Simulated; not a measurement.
# SrHI: one candidate structure, part 2 of 4

Where does SrHI go from the start given, structure reported for this formula (P4/nmm, No. 129)?

DFT PBE, scalar-relativistic, plane waves, PAW. The steps go on from the part before.

**3. Rough relaxation on the coarse mesh**

input.yaml, as its differences from that of step 2:

```diff
@@ -25 +25,6 @@
   eigenvalues: true
+relax:
+  adjacent_minimum: "off"
+  f_tol: 0.04
+  max_steps: 70
+  cell: { stress_tol: 0.4 }
```

Command:

```
dft run input.yaml --threads 1 --pin off --max-ram 2560MiB --backend cpu --events-out ev --progress --plain --runs-dir out
```

Log:

```text
Warning: RAYON_NUM_THREADS=1 ignored (pool sized by the plan → 1); use --threads N
Engine: dft, aarch64-unknown-linux-gnu
Pseudopotentials: kind: paw
Pseudopotential: Sr, paw, valence charge 10, recommended cutoff 420 eV (normal), Sr.paw
Pseudopotential: H, paw, valence charge 1, recommended cutoff 420 eV (normal), H.paw
Pseudopotential: I, paw, valence charge 17, recommended cutoff 420 eV (normal), I.paw
Functional definition: PBE
  parameter kappa = 0.804
  parameter beta = 0.06672455060314922
  exchange = pbe_x(kappa = kappa, mu = beta*pi^2/3)
  correlation = pbe_c(beta = beta)
Crystal: 6 atoms, lattice volume = 161.443 Å³
Basis set: ecut = 420 eV, 3189 PW (Γ), exchange–correlation on 60×60×120 points (8 copies of the dense FFT grid, shifted against one another)
Bands: 34, of which v1, the nominal top of the filled ones, is band 28 counted from 1 (27 counted from 0)
Symmetry: 16 space group operations
Space group: P4/nmm (ITA 129), of the structure as read, at distance tolerance 5.4e-5 Å
k-points: 12 of 32
Non-local potential: Sr, projectors of the file, l = 0: 3, l = 1: 2, l = 2: 2
Non-local potential: H, projectors of the file, l = 0: 2, l = 1: 1
Non-local potential: I, projectors of the file, l = 0: 2, l = 1: 2, l = 2: 2, l = 3: 2
PAW form: soft (Blöchl's): semilocal exchange-correlation on the pseudo side does not see the compensation charge
PAW one-centre angular grid: Sr, 110 points (default); XC on 64 Gauss nodes
PAW one-centre angular grid: H, 110 points (default); XC on 64 Gauss nodes
PAW one-centre angular grid: I, 590 points (default); XC on 64 Gauss nodes
Initial density: superposition of atomic densities (neutral atoms: chi_scale 0, normalization atom), corrected by the library's trained network
Initial wavefunctions: pseudopotential atomic-orbital guess
Functional: x = pbe(κ = 0.804, μ = 0.2195149727645171), c = pbe(β = 0.06672455060314922)
SCF iter   1: F=—  HF=-22151.970143 eV  |F-HF|=—  |Δ(HF+E_count)|=         —  Δρ=1.00e-3  dr2=1.12e-3  ethr=1.77e-3  ⟨swp⟩=11.9  Hψ=2361  notcnv=0
preconditioner: auto → Resta (q_TF=auto, 2.287 Å⁻¹)  ε∞=2.6  [insulator: Δε(μ)=2.217 eV  Ē_g=13.211 eV  σ=0.100 eV  W_gap=1.00  n_scr=38 (ndim 8)  ℏωp=16.5 eV  f_vac=0.019  D(μ)=0.00/eV (n_scr^D=0)  ε∞_Penn≈2.6]
SCF iter   2: F=—  HF=-22151.974195 eV  |F-HF|=—  |Δ(HF+E_count)|=   4.05e-3  Δρ=6.22e-4  dr2=4.59e-4  ethr=2.01e-6  ⟨swp⟩=3.2  Hψ=1024  notcnv=0  defer=5
SCF iter   3: F=—  HF=-22151.974726 eV  |F-HF|=—  |Δ(HF+E_count)|=   5.30e-4  Δρ=2.94e-4  dr2=8.63e-5  ethr=8.20e-7  ⟨swp⟩=2.0  Hψ=579  notcnv=0  defer=5
SCF iter   4: F=—  HF=-22151.974937 eV  |F-HF|=—  |Δ(HF+E_count)|=   2.12e-4  Δρ=5.54e-5  dr2=4.40e-6  ethr=1.54e-7  ⟨swp⟩=2.0  Hψ=579  notcnv=0  defer=5
SCF iter   5: F=—  HF=-22151.974941 eV  |F-HF|=—  |Δ(HF+E_count)|=   3.36e-6  Δρ=2.33e-5  dr2=1.04e-6  ethr=7.86e-9  ⟨swp⟩=2.3  Hψ=619  notcnv=0  defer=5
SCF iter   6: F=-22151.974940 eV  HF=-22151.974940 eV  |F-HF|=5.28e-8  |Δ(HF+E_count)|=   2.46e-7  Δρ=6.84e-6  dr2=9.09e-8  ethr=1.79e-10  ⟨swp⟩=11.4  Hψ=2630  notcnv=0
SCF 1 converged in 6 iterations: F = -22151.974940 eV  dr2 = 9.09e-8
relax step   1: F+E_penalty+E_count = -22151.97494026 eV  Δ(F+E_penalty+E_count) = +0.000e0 eV  max|allowed force component| = 1.762e0 eV/Å  Δτ_max = 0.0000 Å  P = +1.244 GPa  Ω = 161.443 Å³  (6 SCF iters, dr2 threshold 1.00e-7 eV, accepted)
Crystal: 6 atoms, lattice volume = 162.431 Å³
Basis set: ecut = 420 eV, 3197 PW (Γ), exchange–correlation on 60×60×120 points (8 copies of the dense FFT grid, shifted against one another)
Initial density: handed on by an earlier stage of this run
Initial wavefunctions: those handed on with the density
iter 1 solved again at ethr=1.41e-3 eV; its pass at ethr=3.10e-3 eV (dr2=7.90e-1 eV) is discarded
SCF iter   1: F=—  HF=-22152.956334 eV  |F-HF|=—  |Δ(HF+E_count)|=         —  Δρ=1.31e-2  dr2=8.21e-1  ethr=1.41e-3  ⟨swp⟩=1.0  Hψ=2562  notcnv=0
preconditioner: auto → Resta (q_TF=auto, 2.285 Å⁻¹)  ε∞=2.6  [insulator: Δε(μ)=2.817 eV  Ē_g=13.205 eV  σ=0.100 eV  W_gap=1.00  n_scr=38 (ndim 8)  ℏωp=16.5 eV  f_vac=0.028  D(μ)=0.00/eV (n_scr^D=0)  ε∞_Penn≈2.6]
SCF iter   2: F=—  HF=-22152.754358 eV  |F-HF|=—  |Δ(HF+E_count)|=   2.02e-1  Δρ=4.54e-3  dr2=3.67e-2  ethr=1.41e-3  ⟨swp⟩=4.5  Hψ=827  notcnv=0
SCF iter   3: F=—  HF=-22152.748189 eV  |F-HF|=—  |Δ(HF+E_count)|=   6.17e-3  Δρ=1.91e-3  dr2=3.85e-3  ethr=6.56e-5  ⟨swp⟩=2.3  Hψ=688  notcnv=0  defer=6
SCF iter   4: F=—  HF=-22152.748548 eV  |F-HF|=—  |Δ(HF+E_count)|=   3.58e-4  Δρ=3.57e-4  dr2=2.04e-4  ethr=6.87e-6  ⟨swp⟩=2.1  Hψ=566  notcnv=0  defer=6
SCF iter   5: F=—  HF=-22152.748595 eV  |F-HF|=—  |Δ(HF+E_count)|=   4.75e-5  Δρ=8.36e-5  dr2=1.04e-5  ethr=3.65e-7  ⟨swp⟩=2.0  Hψ=596  notcnv=0  defer=6
SCF iter   6: F=-22152.748606 eV  HF=-22152.748606 eV  |F-HF|=1.31e-7  |Δ(HF+E_count)|=   1.08e-5  Δρ=1.13e-5  dr2=4.15e-7  ethr=1.07e-9  ⟨swp⟩=12.0  Hψ=2543  notcnv=0
SCF 2 converged in 6 iterations: F = -22152.748606 eV  dr2 = 4.15e-7
relax step   2: F+E_penalty+E_count = -22152.74860613 eV  Δ(F+E_penalty+E_count) = -7.737e-1 eV  max|allowed force component| = 1.008e0 eV/Å  Δτ_max = 0.1963 Å  P = +0.055 GPa  Ω = 162.431 Å³  energy of the carried Pulay correction = -1.834e-4 eV  (6 SCF iters, dr2 threshold 6.00e-7 eV, accepted)
Crystal: 6 atoms, lattice volume = 160.577 Å³
Basis set: ecut = 420 eV, 3157 PW (Γ), exchange–correlation on 60×60×120 points (8 copies of the dense FFT grid, shifted against one another)
iter 1 solved again at ethr=1.61e-3 eV; its pass at ethr=3.10e-3 eV (dr2=9.03e-1 eV) is discarded
SCF iter   1: F=—  HF=-22153.283383 eV  |F-HF|=—  |Δ(HF+E_count)|=         —  Δρ=1.38e-2  dr2=9.39e-1  ethr=1.61e-3  ⟨swp⟩=1.0  Hψ=2555  notcnv=0
preconditioner: auto → Resta (q_TF=auto, 2.289 Å⁻¹)  ε∞=2.6  [insulator: Δε(μ)=3.040 eV  Ē_g=13.045 eV  σ=0.100 eV  W_gap=1.00  n_scr=38 (ndim 8)  ℏωp=16.6 eV  f_vac=0.019  D(μ)=0.00/eV (n_scr^D=0)  ε∞_Penn≈2.6]
SCF iter   2: F=—  HF=-22153.059842 eV  |F-HF|=—  |Δ(HF+E_count)|=   2.24e-1  Δρ=4.75e-3  dr2=3.78e-2  ethr=1.61e-3  ⟨swp⟩=4.4  Hψ=871  notcnv=0  defer=2
SCF iter   3: F=—  HF=-22153.053904 eV  |F-HF|=—  |Δ(HF+E_count)|=   5.94e-3  Δρ=2.06e-3  dr2=4.63e-3  ethr=6.76e-5  ⟨swp⟩=2.2  Hψ=670  notcnv=0  defer=8
SCF iter   4: F=—  HF=-22153.054315 eV  |F-HF|=—  |Δ(HF+E_count)|=   4.11e-4  Δρ=3.45e-4  dr2=1.66e-4  ethr=8.26e-6  ⟨swp⟩=2.0  Hψ=547  notcnv=0  defer=8
SCF iter   5: F=—  HF=-22153.054359 eV  |F-HF|=—  |Δ(HF+E_count)|=   4.40e-5  Δρ=8.40e-5  dr2=8.49e-6  ethr=2.96e-7  ⟨swp⟩=2.0  Hψ=601  notcnv=0  defer=8
SCF iter   6: F=-22153.054369 eV  HF=-22153.054369 eV  |F-HF|=2.22e-8  |Δ(HF+E_count)|=   1.00e-5  Δρ=1.20e-5  dr2=2.88e-7  ethr=1.07e-9  ⟨swp⟩=14.1  Hψ=2371  notcnv=0
SCF 3 converged in 6 iterations: F = -22153.054369 eV  dr2 = 2.88e-7
relax step   3: F+E_penalty+E_count = -22153.05436888 eV  Δ(F+E_penalty+E_count) = -3.058e-1 eV  max|allowed force component| = 6.616e-2 eV/Å  Δτ_max = 0.1997 Å  P = +0.046 GPa  Ω = 160.577 Å³  energy of the carried Pulay correction = +1.616e-4 eV  (6 SCF iters, dr2 threshold 6.00e-7 eV, accepted)
Crystal: 6 atoms, lattice volume = 161.149 Å³
Basis set: ecut = 420 eV, 3149 PW (Γ), exchange–correlation on 60×60×120 points (8 copies of the dense FFT grid, shifted against one another)
iter 1 solved again at ethr=7.65e-6 eV; its pass at ethr=3.10e-3 eV (dr2=4.28e-3 eV) is discarded
SCF iter   1: F=—  HF=-22153.062162 eV  |F-HF|=—  |Δ(HF+E_count)|=         —  Δρ=1.44e-3  dr2=4.07e-3  ethr=7.65e-6  ⟨swp⟩=2.6  Hψ=2515  notcnv=0
preconditioner: auto → Resta (q_TF=auto, 2.288 Å⁻¹)  ε∞=2.6  [insulator: Δε(μ)=3.182 eV  Ē_g=13.072 eV  σ=0.100 eV  W_gap=1.00  n_scr=38 (ndim 8)  ℏωp=16.5 eV  f_vac=0.017  D(μ)=0.00/eV (n_scr^D=0)  ε∞_Penn≈2.6]
SCF iter   2: F=—  HF=-22153.061210 eV  |F-HF|=—  |Δ(HF+E_count)|=   9.52e-4  Δρ=6.93e-4  dr2=7.31e-4  ethr=7.26e-6  ⟨swp⟩=2.0  Hψ=490  notcnv=0
SCF iter   3: F=—  HF=-22153.061108 eV  |F-HF|=—  |Δ(HF+E_count)|=   1.01e-4  Δρ=1.47e-4  dr2=2.52e-5  ethr=1.31e-6  ⟨swp⟩=2.1  Hψ=574  notcnv=0
SCF iter   4: F=—  HF=-22153.061078 eV  |F-HF|=—  |Δ(HF+E_count)|=   3.00e-5  Δρ=2.15e-5  dr2=1.47e-6  ethr=4.50e-8  ⟨swp⟩=2.2  Hψ=615  notcnv=0
SCF iter   5: F=-22153.061079 eV  HF=-22153.061079 eV  |F-HF|=6.49e-8  |Δ(HF+E_count)|=   5.35e-7  Δρ=8.58e-6  dr2=1.44e-7  ethr=1.05e-9  ⟨swp⟩=9.2  Hψ=2066  notcnv=0
SCF 4 converged in 5 iterations: F = -22153.061079 eV  dr2 = 1.44e-7
relax step   4: F+E_penalty+E_count = -22153.06107908 eV  Δ(F+E_penalty+E_count) = -6.710e-3 eV  max|allowed force component| = 4.425e-2 eV/Å  Δτ_max = 0.0271 Å  P = +0.105 GPa  Ω = 161.149 Å³  energy of the carried Pulay correction = +5.464e-5 eV  (5 SCF iters, dr2 threshold 5.90e-7 eV, accepted)
Crystal: 6 atoms, lattice volume = 163.640 Å³
Basis set: ecut = 420 eV, 3205 PW (Γ), exchange–correlation on 60×60×120 points (8 copies of the dense FFT grid, shifted against one another)
iter 1 solved again at ethr=5.89e-5 eV; its pass at ethr=3.10e-3 eV (dr2=3.30e-2 eV) is discarded
SCF iter   1: F=—  HF=-22153.080352 eV  |F-HF|=—  |Δ(HF+E_count)|=         —  Δρ=3.23e-3  dr2=3.36e-2  ethr=5.89e-5  ⟨swp⟩=1.4  Hψ=2598  notcnv=0
preconditioner: auto → Resta (q_TF=auto, 2.282 Å⁻¹)  ε∞=2.6  [insulator: Δε(μ)=3.302 eV  Ē_g=13.056 eV  σ=0.100 eV  W_gap=1.00  n_scr=38 (ndim 8)  ℏωp=16.4 eV  f_vac=0.039  D(μ)=0.00/eV (n_scr^D=0)  ε∞_Penn≈2.6]
SCF iter   2: F=—  HF=-22153.071883 eV  |F-HF|=—  |Δ(HF+E_count)|=   8.47e-3  Δρ=1.48e-3  dr2=2.64e-3  ethr=5.89e-5  ⟨swp⟩=2.8  Hψ=745  notcnv=0
SCF iter   3: F=—  HF=-22153.071653 eV  |F-HF|=—  |Δ(HF+E_count)|=   2.30e-4  Δρ=6.16e-4  dr2=3.92e-4  ethr=4.72e-6  ⟨swp⟩=2.5  Hψ=608  notcnv=0
SCF iter   4: F=—  HF=-22153.071728 eV  |F-HF|=—  |Δ(HF+E_count)|=   7.49e-5  Δρ=9.10e-5  dr2=1.50e-5  ethr=7.01e-7  ⟨swp⟩=2.1  Hψ=556  notcnv=0
SCF iter   5: F=—  HF=-22153.071740 eV  |F-HF|=—  |Δ(HF+E_count)|=   1.18e-5  Δρ=2.00e-5  dr2=7.50e-7  ethr=2.69e-8  ⟨swp⟩=2.0  Hψ=602  notcnv=0
SCF iter   6: F=-22153.071741 eV  HF=-22153.071741 eV  |F-HF|=2.67e-8  |Δ(HF+E_count)|=   8.30e-7  Δρ=6.24e-6  dr2=4.76e-8  ethr=1.07e-9  ⟨swp⟩=9.8  Hψ=2018  notcnv=0
SCF 5 converged in 6 iterations: F = -22153.071741 eV  dr2 = 4.76e-8
relax step   5: F+E_penalty+E_count = -22153.07174057 eV  Δ(F+E_penalty+E_count) = -1.066e-2 eV  max|allowed force component| = 1.122e-1 eV/Å  Δτ_max = 0.0409 Å  P = +0.151 GPa  Ω = 163.640 Å³  energy of the carried Pulay correction = -4.062e-4 eV  (6 SCF iters, dr2 threshold 6.00e-7 eV, accepted)
Crystal: 6 atoms, lattice volume = 168.058 Å³
Basis set: ecut = 420 eV, 3255 PW (Γ), exchange–correlation on 60×60×120 points (8 copies of the dense FFT grid, shifted against one another)
iter 1 solved again at ethr=2.44e-4 eV; its pass at ethr=3.10e-3 eV (dr2=1.37e-1 eV) is discarded
SCF iter   1: F=—  HF=-22153.118169 eV  |F-HF|=—  |Δ(HF+E_count)|=         —  Δρ=5.24e-3  dr2=1.41e-1  ethr=2.44e-4  ⟨swp⟩=1.6  Hψ=2615  notcnv=0
preconditioner: auto → Resta (q_TF=auto, 2.272 Å⁻¹)  ε∞=2.5  [insulator: Δε(μ)=3.512 eV  Ē_g=13.051 eV  σ=0.100 eV  W_gap=1.00  n_scr=38 (ndim 8)  ℏωp=16.2 eV  f_vac=0.077  D(μ)=0.00/eV (n_scr^D=0)  ε∞_Penn≈2.5]
SCF iter   2: F=—  HF=-22153.083372 eV  |F-HF|=—  |Δ(HF+E_count)|=   3.48e-2  Δρ=2.17e-3  dr2=4.96e-3  ethr=2.44e-4  ⟨swp⟩=3.8  Hψ=875  notcnv=0
SCF iter   3: F=—  HF=-22153.083148 eV  |F-HF|=—  |Δ(HF+E_count)|=   2.24e-4  Δρ=1.06e-3  dr2=1.07e-3  ethr=8.86e-6  ⟨swp⟩=2.1  Hψ=527  notcnv=0
SCF iter   4: F=—  HF=-22153.083489 eV  |F-HF|=—  |Δ(HF+E_count)|=   3.41e-4  Δρ=1.35e-4  dr2=3.05e-5  ethr=1.91e-6  ⟨swp⟩=2.1  Hψ=586  notcnv=0
SCF iter   5: F=—  HF=-22153.083471 eV  |F-HF|=—  |Δ(HF+E_count)|=   1.86e-5  Δρ=2.94e-5  dr2=1.27e-6  ethr=5.45e-8  ⟨swp⟩=2.0  Hψ=604  notcnv=0
SCF iter   6: F=-22153.083472 eV  HF=-22153.083472 eV  |F-HF|=1.95e-7  |Δ(HF+E_count)|=   1.18e-6  Δρ=7.86e-6  dr2=1.62e-7  ethr=1.07e-9  ⟨swp⟩=9.8  Hψ=2073  notcnv=0
SCF 6 converged in 6 iterations: F = -22153.083472 eV  dr2 = 1.62e-7
relax step   6: F+E_penalty+E_count = -22153.08347196 eV  Δ(F+E_penalty+E_count) = -1.173e-2 eV  max|allowed force component| = 1.291e-1 eV/Å  Δτ_max = 0.0725 Å  P = +0.193 GPa  Ω = 168.058 Å³  energy of the carried Pulay correction = -1.207e-3 eV  (6 SCF iters, dr2 threshold 6.00e-7 eV, accepted)
Crystal: 6 atoms, lattice volume = 171.792 Å³
Basis set: ecut = 420 eV, 3351 PW (Γ), exchange–correlation on 60×60×120 points (8 copies of the dense FFT grid, shifted against one another)
iter 1 solved again at ethr=1.96e-4 eV; its pass at ethr=3.10e-3 eV (dr2=1.10e-1 eV) is discarded
SCF iter   1: F=—  HF=-22153.116812 eV  |F-HF|=—  |Δ(HF+E_count)|=         —  Δρ=3.92e-3  dr2=1.11e-1  ethr=1.96e-4  ⟨swp⟩=1.3  Hψ=2500  notcnv=0
preconditioner: auto → Resta (q_TF=auto, 2.263 Å⁻¹)  ε∞=2.5  [insulator: Δε(μ)=3.636 eV  Ē_g=13.047 eV  σ=0.100 eV  W_gap=1.00  n_scr=38 (ndim 8)  ℏωp=16.0 eV  f_vac=0.099  D(μ)=0.00/eV (n_scr^D=0)  ε∞_Penn≈2.5]
SCF iter   2: F=—  HF=-22153.089839 eV  |F-HF|=—  |Δ(HF+E_count)|=   2.70e-2  Δρ=1.43e-3  dr2=2.11e-3  ethr=1.96e-4  ⟨swp⟩=3.8  Hψ=837  notcnv=0
SCF iter   3: F=—  HF=-22153.089719 eV  |F-HF|=—  |Δ(HF+E_count)|=   1.20e-4  Δρ=7.35e-4  dr2=5.08e-4  ethr=3.77e-6  ⟨swp⟩=1.9  Hψ=525  notcnv=0
SCF iter   4: F=—  HF=-22153.089814 eV  |F-HF|=—  |Δ(HF+E_count)|=   9.48e-5  Δρ=9.53e-5  dr2=1.63e-5  ethr=9.07e-7  ⟨swp⟩=2.2  Hψ=572  notcnv=0
SCF iter   5: F=-22153.089831 eV  HF=-22153.089831 eV  |F-HF|=8.26e-7  |Δ(HF+E_count)|=   1.63e-5  Δρ=1.96e-5  dr2=5.54e-7  ethr=1.07e-9  ⟨swp⟩=10.0  Hψ=2468  notcnv=0
SCF 7 converged in 5 iterations: F = -22153.089831 eV  dr2 = 5.54e-7
relax step   7: F+E_penalty+E_count = -22153.08983143 eV  Δ(F+E_penalty+E_count) = -6.359e-3 eV  max|allowed force component| = 3.886e-2 eV/Å  Δτ_max = 0.0510 Å  P = +0.121 GPa  Ω = 171.792 Å³  energy of the carried Pulay correction = -1.867e-3 eV  (5 SCF iters, dr2 threshold 6.00e-7 eV, accepted)
Basis set: ecut = 420 eV, 3351 PW (Γ), exchange–correlation on 60×60×128 points (8 copies of the dense FFT grid, shifted against one another)
Initial wavefunctions: pseudopotential atomic-orbital guess (no wavefunctions were taken with the density)
iter 1 solved again at ethr=1.04e-6 eV; its pass at ethr=3.10e-3 eV (dr2=5.80e-4 eV) is discarded
SCF iter   1: F=—  HF=-22153.066045 eV  |F-HF|=—  |Δ(HF+E_count)|=         —  Δρ=9.12e-4  dr2=4.07e-5  ethr=1.04e-6  ⟨swp⟩=3.8  Hψ=3470  notcnv=0
preconditioner: auto → Resta (q_TF=auto, 2.263 Å⁻¹)  ε∞=2.5  [insulator: Δε(μ)=3.574 eV  Ē_g=13.022 eV  σ=0.100 eV  W_gap=1.00  n_scr=38 (ndim 8)  ℏωp=16.0 eV  f_vac=0.096  D(μ)=0.00/eV (n_scr^D=0)  ε∞_Penn≈2.5]
SCF iter   2: F=—  HF=-22153.085903 eV  |F-HF|=—  |Δ(HF+E_count)|=   1.99e-2  Δρ=4.59e-4  dr2=9.40e-6  ethr=7.26e-8  ⟨swp⟩=2.1  Hψ=597  notcnv=0
SCF iter   3: F=—  HF=-22153.093507 eV  |F-HF|=—  |Δ(HF+E_count)|=   7.60e-3  Δρ=4.45e-5  dr2=2.42e-7  ethr=1.68e-8  ⟨swp⟩=2.2  Hψ=604  notcnv=0
SCF iter   4: F=—  HF=-22153.093581 eV  |F-HF|=—  |Δ(HF+E_count)|=   7.40e-5  Δρ=3.66e-6  dr2=2.24e-8  ethr=4.32e-10  ⟨swp⟩=2.0  Hψ=732  notcnv=0
SCF iter   5: F=—  HF=-22153.093581 eV  |F-HF|=—  |Δ(HF+E_count)|=   1.33e-7  Δρ=1.32e-6  dr2=4.14e-9  ethr=6.86e-12  ⟨swp⟩=9.2  Hψ=2216  notcnv=0
SCF iter   6: F=-22153.093581 eV  HF=-22153.093581 eV  |F-HF|=8.73e-11  |Δ(HF+E_count)|=   2.08e-8  Δρ=3.35e-7  dr2=5.59e-10  ethr=6.86e-12  ⟨swp⟩=5.0  Hψ=1411  notcnv=0
SCF 8 converged in 6 iterations: F = -22153.093581 eV  dr2 = 5.59e-10
relax step   8: F+E_penalty+E_count = -22153.09358107 eV  Δ(F+E_penalty+E_count) = -3.750e-3 eV  max|allowed force component| = 3.852e-2 eV/Å  Δτ_max = 0.0000 Å  P = +0.142 GPa  Ω = 171.792 Å³  stress off target by 2.24e-1 GPa  SCF on the basis re-selected at this cell (its energy is not comparable with the rows above)  (6 SCF iters)
basis re-selected at this cell: Δ(F+E_penalty+E_count) = -3.750e-3 eV, ΔP = +0.021 GPa vs the last step (what re-selecting the basis moved, of the pressure what is left beyond the Pulay correction that the steps carried, after the strain that the cell walked since its last selection, with what the two solves' SCF thresholds leave and, on support functions, any second-order correction that the steps lacked; it is no measure of the basis error at this ecutwfc). The dense FFT grid was sized anew with the basis: this SCF ran on 30×30×64 points, the steps before it on 30×30×60, so part of this shift can come from that change (see relax.cell in the input reference). This SCF's stress stands 2.24e-1 GPa from its target on what of the cell is left free (relax.cell.stress_tol is 4.00e-1 GPa) and its largest allowed force component is 3.85e-2 eV/Å (relax.f_tol is 4.00e-2 eV/Å): within both
SCF converged after 6 iterations
Free energy (F): -22153.093581 eV
Harris-Foulkes:  -22153.093581 eV  (|F-HF|=8.73e-11)
Internal energy: -22153.093581 eV  (E = F + TS)
E sigma→0 (E₀):  -22153.093581 eV
Fermi energy:    6.381356 eV
--- Per-component energies (eV) ---
  E_band       = -1005.089746
  E_kinetic    = 894.345683
  E_local      = -5674.949778  (includes V_loc(G=0)·N_el)
  E_nonlocal   = 225.754644
  E_hartree    = 2536.581983
  E_xc         = -621.484415
  E_vxc        = -605.456201  (∫ρ·V_xc dr)
  E_paw        = -15024.049646  (= ΣΔE_a)
  E_vpaw       = -917.945449  (= ΣTr[D̂ρ^β])
  E_aug_tail   = -0.002343  (compensation charges beyond the density's cutoff)
  E_ewald      = -4489.289710
  E_smearing   = -0.000000  (= −TS)
  E_closure    = 0.000000  (closes the sum)
  Σ components = -22153.093581   (vs F -22153.093581, Δ=0.00e0)
--- Forces (eV/Å), atoms counted from 1 ---
  atom   1  Sr    -0.00000000     0.00000000     0.03852092
  atom   2  Sr    -0.00000000     0.00000000    -0.03852092
  atom   3  H      0.00000000     0.00000000    -0.00000000
  atom   4  H      0.00000000     0.00000000    -0.00000000
  atom   5  I      0.00000000     0.00000000    -0.00487019
  atom   6  I      0.00000000     0.00000000     0.00487019
  max |Σ_I F_I| component: 6.94e-18 eV/Å
--- Stress (GPa, compression-positive) ---
        0.100987       0.000000       0.000000
        0.000000       0.100987       0.000000
        0.000000       0.000000       0.223850
  P = ⅓ Tr σ = 0.1419 GPa (1.419 kbar)
--- Band table (eV; the first three rows and the last of 12) ---
  k-point 0: bands = ["-38.9334", "-38.9334", "-38.9302", "-38.9302", "-38.9220", "-38.9220", "-38.9220", "-38.9220", "-38.9183", "-38.9183", "-29.1971", "-29.1729", "-11.3647", "-11.2031", "-11.1861", "-11.1861", "-11.0998", "-11.0998", "-6.8024", "-6.6553", "1.2939", "3.2642", "3.6210", "3.8374", "3.8483", "3.8483", "3.9883", "3.9883", "8.3053", "8.8788", "9.5526", "9.5879", "9.5879", "9.6390"]
  k-point 1: bands = ["-38.9334", "-38.9334", "-38.9302", "-38.9302", "-38.9220", "-38.9220", "-38.9219", "-38.9219", "-38.9183", "-38.9183", "-29.1971", "-29.1729", "-11.3640", "-11.2041", "-11.1861", "-11.1861", "-11.0998", "-11.0998", "-6.7621", "-6.6964", "1.4428", "2.5815", "3.6217", "3.8244", "3.8244", "4.0146", "4.0146", "4.5959", "8.2515", "8.6071", "9.4481", "9.4839", "9.5850", "9.5850"]
  k-point 2: bands = ["-38.9335", "-38.9335", "-38.9300", "-38.9300", "-38.9221", "-38.9220", "-38.9220", "-38.9220", "-38.9182", "-38.9182", "-29.1909", "-29.1738", "-11.3482", "-11.3073", "-11.1740", "-11.1668", "-11.1573", "-11.1056", "-6.6683", "-6.5700", "1.6099", "2.7008", "2.9047", "3.4000", "3.8415", "3.8815", "3.9633", "4.2296", "8.5845", "8.7775", "9.2176", "9.2619", "10.2183", "10.4351"]
  k-point 11: bands = ["-38.9337", "-38.9337", "-38.9295", "-38.9295", "-38.9221", "-38.9221", "-38.9220", "-38.9220", "-38.9181", "-38.9181", "-29.1746", "-29.1746", "-11.3419", "-11.3419", "-11.2324", "-11.2324", "-11.1798", "-11.1798", "-6.4391", "-6.4391", "2.4606", "2.4606", "2.7179", "2.7179", "3.3270", "3.3270", "3.4020", "3.4020", "8.7280", "8.7280", "9.6734", "9.6734", "10.7921", "10.7921"]
--- Relaxed structure (7 steps of the walk, 7 accepted, 1 SCFs on fresh bases) ---
  F+E_penalty+E_count = -22153.09358107 eV   max|allowed force component| = 3.852e-2 eV/Å   (the final SCF, on the basis selected at the relaxed cell)
  cell:  # Å, volume = 171.7924 Å³
    - [4.291490357687455, 9.27612164399653e-34, 0.0]
    - [9.27612164399653e-34, 4.291490357687455, 0.0]
    - [0.0, 0.0, 9.32798307649031]
  atoms:
    - { symbol: Sr, position: [1.1667989377185156e-35, 0.5, 0.13965632847921625] }
    - { symbol: Sr, position: [0.5, 4.3028848348575526e-38, 0.8603436715207838] }
    - { symbol: H, position: [-2.0151843976576696e-36, 1.1617789054111832e-36, -2.7372362540067943e-19] }
    - { symbol: H, position: [0.5, 0.5, -2.737236254006797e-19] }
    - { symbol: I, position: [-1.0319752128930203e-35, 0.5, 0.6925780652890132] }
    - { symbol: I, position: [0.5, 3.0120193843994316e-37, 0.3074219347109868] }
```

Wall time 42 s (1 thread of Arm Neoverse V2, shared host); peak memory 0.4 GiB.

Step by step:

| step | energy from step 1 (eV/cell) | largest force component (eV/Å) | pressure (GPa) | volume (Å³) |
| --- | --- | --- | --- | --- |
| 1 | 0.0000 | 1.7621 | 1.24 | 161.44 |
| 2 | -0.7737 | 1.0084 | 0.06 | 162.43 |
| 3 | -1.0794 | 0.0662 | 0.05 | 160.58 |
| 4 | -1.0861 | 0.0442 | 0.11 | 161.15 |
| 5 | -1.0968 | 0.1122 | 0.15 | 163.64 |
| 6 | -1.1085 | 0.1291 | 0.19 | 168.06 |
| 7 | -1.1149 | 0.0389 | 0.12 | 171.79 |
| 8 | -1.1186 | 0.0385 | 0.14 | 171.79 |

Step 1 is the start. Step 8 repeats the geometry before it on a plane-wave basis chosen anew for that cell, so its energy need not be comparable with the rows above.

|  | before | after | change |
| --- | --- | --- | --- |
| a (Å) | 4.371 | 4.291 | -1.8 % |
| b (Å) | 4.371 | 4.291 | -1.8 % |
| c (Å) | 8.450 | 9.328 | +10.4 % |
| volume (Å³/atom) | 26.91 | 28.63 | +6.4 % |
| shortest distance (Å) | 2.763 | 2.510 | -9.1 % |
| space group (0.01 Å) | P4/nmm | P4/nmm | same |

Forces and stress were held to the start's 16 operations: a distortion of lower symmetry was not tested.

(Part 2 of 4 ends here.)
